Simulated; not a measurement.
# Ge5I3: a trial structure relaxed, part 3 of 3

The task: take a trial cell of Ge5I3 to zero force and stress.

DFT PBE, scalar-relativistic, plane waves, PAW.

**4. Relaxation repeated from the relaxed cell**

input.yaml

```yaml
crystal:
  lattice:
    - [-3.7139010025, 3.7139010025, 3.7139010025]
    - [3.7139010025, -3.7139010025, 3.7139010025]
    - [3.7139010025, 3.7139010025, -3.7139010025]
  atoms:
    - { symbol: Ge, position: [0.0, 0.0, 0.0] }
    - { symbol: Ge, position: [0.0, 0.0, 0.5] }
    - { symbol: Ge, position: [0.0, 0.5, 0.0] }
    - { symbol: Ge, position: [0.5, 0.0, 0.0] }
    - { symbol: Ge, position: [0.5, 0.5, 0.5] }
    - { symbol: I, position: [0.0, 0.5, 0.5] }
    - { symbol: I, position: [0.5, 0.5, 0.0] }
    - { symbol: I, position: [0.5, 0.0, 0.5] }
basis:
  ecutwfc: 420
kpoints:
  mp_grid: { grid: [8, 8, 8] }
hamiltonian:
  xc: pbe
scf:
  occupations: { method: gaussian, width: 0.1 }
output:
  forces: true
  stress: true
  eigenvalues: true
  write_density: true
  write_potential: true
  elf: true
  volumetric_format: npy
relax:
  adjacent_minimum: "off"
  f_tol: 0.01
  max_steps: 80
  cell: { stress_tol: 0.05 }
```

Command:

```console
> dft run input.yaml --threads 1 --pin off --max-ram 2048MiB --backend cpu --events-out ev --progress --plain --runs-dir out
```

Log (excerpt; [...] marks lines left out):

```text
Warning: RAYON_NUM_THREADS=1 ignored (pool sized by the plan → 1); use --threads N
[...]
Pseudopotentials: kind: paw
Pseudopotential: Ge, paw, valence charge 14, recommended cutoff 420 eV (normal), Ge.paw
Pseudopotential: I, paw, valence charge 17, recommended cutoff 420 eV (normal), I.paw
Functional definition: PBE
[...]
Crystal: 8 atoms, lattice volume = 204.904 Å³
[...]
  cell:  # Å, volume = 204.9042 Å³
    - [-3.7139010025, 3.7139010025, 3.7139010025]
    - [3.7139010025, -3.7139010025, 3.7139010025]
    - [3.7139010025, 3.7139010025, -3.7139010025]
  atoms:
    - { symbol: Ge, position: [0.0, 0.0, 0.0] }
    - { symbol: Ge, position: [0.0, 0.0, 0.5] }
    - { symbol: Ge, position: [0.0, 0.5, 0.0] }
    - { symbol: Ge, position: [0.5, 0.0, 0.0] }
    - { symbol: Ge, position: [0.5, 0.5, 0.5] }
    - { symbol: I, position: [0.0, 0.5, 0.5] }
    - { symbol: I, position: [0.5, 0.5, 0.0] }
    - { symbol: I, position: [0.5, 0.0, 0.5] }
```

It took 2.2 min on 1 thread of Arm Neoverse N1, shared host; peak memory 0.64 GiB.

Step by step:

| step | E - E(step 1) (eV/cell) | largest force component (eV/Å) | pressure (GPa) | volume (Å³) |
| --- | --- | --- | --- | --- |
| 1 | 0.0000 | 0.0000 | 0.00 | 204.90 |
| 2 | 0.0000 | 0.0000 | 0.00 | 204.90 |

Step 1 is the start. Step 2 repeats the geometry before it on a plane-wave basis chosen anew for that cell, so its energy need not be comparable with the rows above.

Lengths and angles in the start's conventional setting:

|  | before | after | change |
| --- | --- | --- | --- |
| a (Å) | 7.428 | 7.428 | 0.0 % |
| b (Å) | 7.428 | 7.428 | 0.0 % |
| c (Å) | 7.428 | 7.428 | 0.0 % |
| volume (Å³/atom) | 25.61 | 25.61 | 0.0 % |
| shortest distance (Å) | 3.216 | 3.216 | 0.0 % |
| space group (0.01 Å) | Im-3m | Im-3m | same |

Forces and stress were held to the start's 48 operations: a distortion of lower symmetry was not tested.

The maps below are laid out on this run's own conventional cell (a, b, c = 7.428, 7.428, 7.428 Å).

Density in a lattice plane of the grid's cell (edges 7.43 and 7.43 Å, at 0.000 of the third edge), which holds Ge and I.

Ten even steps from ' ' (0.07 e/Å³) to '@' (56.47 e/Å³):
```
::..                  ..::..                  ..
                                                
                                                
                                                
                                                
                                                
                                                
                                                
::..                  ..::..                  ..
--::                  ::--::                  ::
::..                  ..::..                  ..
                                                
                                                
                                                
                                                
                                                
                                                
                                                
::..                  ..::..                  ..
@@--                  ::--::                  --
```
Columns run along the first of these edges and rows up along the second, over one cell in 24 and 20 even steps from the bottom left corner. Atoms in the plane (fractional): Ge at (0.00, 0.00), I at (0.50, 0.00), I at (0.00, 0.50), I at (0.50, 0.50).

ELF in the same plane.

Values, 12 rows by 12 columns:
```
0.26 0.43 0.38 0.10 0.55 0.62 0.47 0.62 0.55 0.10 0.38 0.43
0.40 0.38 0.21 0.12 0.20 0.56 0.62 0.56 0.20 0.12 0.21 0.38
0.10 0.10 0.12 0.11 0.09 0.09 0.09 0.09 0.09 0.11 0.12 0.10
0.62 0.55 0.20 0.09 0.22 0.57 0.62 0.57 0.22 0.09 0.20 0.55
0.47 0.62 0.56 0.09 0.57 0.63 0.47 0.63 0.57 0.09 0.56 0.62
0.69 0.47 0.62 0.09 0.62 0.47 0.69 0.47 0.62 0.09 0.62 0.47
0.47 0.62 0.56 0.09 0.57 0.63 0.47 0.63 0.57 0.09 0.56 0.62
0.62 0.55 0.20 0.09 0.22 0.57 0.62 0.57 0.22 0.09 0.20 0.55
0.10 0.10 0.12 0.11 0.09 0.09 0.09 0.09 0.09 0.11 0.12 0.10
0.40 0.38 0.21 0.12 0.20 0.56 0.62 0.56 0.20 0.12 0.21 0.38
0.26 0.43 0.38 0.10 0.55 0.62 0.47 0.62 0.55 0.10 0.38 0.43
0.36 0.26 0.40 0.10 0.62 0.47 0.69 0.47 0.62 0.10 0.40 0.26
```
Columns run along the first of these edges and rows up along the second, over one cell in 12 and 12 even steps from the bottom left corner. Atoms in the plane (fractional): Ge at (0.00, 0.00), I at (0.50, 0.00), I at (0.00, 0.50), I at (0.50, 0.50).

Both are smooth fields of the valence electrons: close to the nuclei they are not physical.

The highest ELF values outside the cores: 0.69 on the I–Ge line, 1.2 Å from I; 0.68 beside I, off the lines to its neighbours, 1.3 Å from I; 0.56 on the Ge–Ge line, 1.2 Å from Ge.

**5. What came out**

The summary covers parts 1 to 3. Changes of volume or cell count from the first structure of part 1.

| quantity | value |
| --- | --- |
| symmetry at the end (tolerance 0.05 Å) | space group Im-3m (No. 229) |
| conventional cell | a = 7.428 Å, b = 7.428 Å, c = 7.428 Å, α = 90.00°, β = 90.00°, γ = 90.00° |
| volume | 25.61 Å³/atom |
| energy over the elements | +0.46 eV/atom |
| gap on the mesh | none (metal) |

In words: The space group Im-3m (No. 229) is kept, and the volume per atom shrinks by 9.0 % from the first guess. The formation energy is positive, so the separate elements lie lower. No finished test with a distortion of lower symmetry is shown, so the end may be a saddle point. The runs treat I without spin-orbit coupling. Spin polarisation is off in the runs that give these values; a magnetic solution could lie lower.
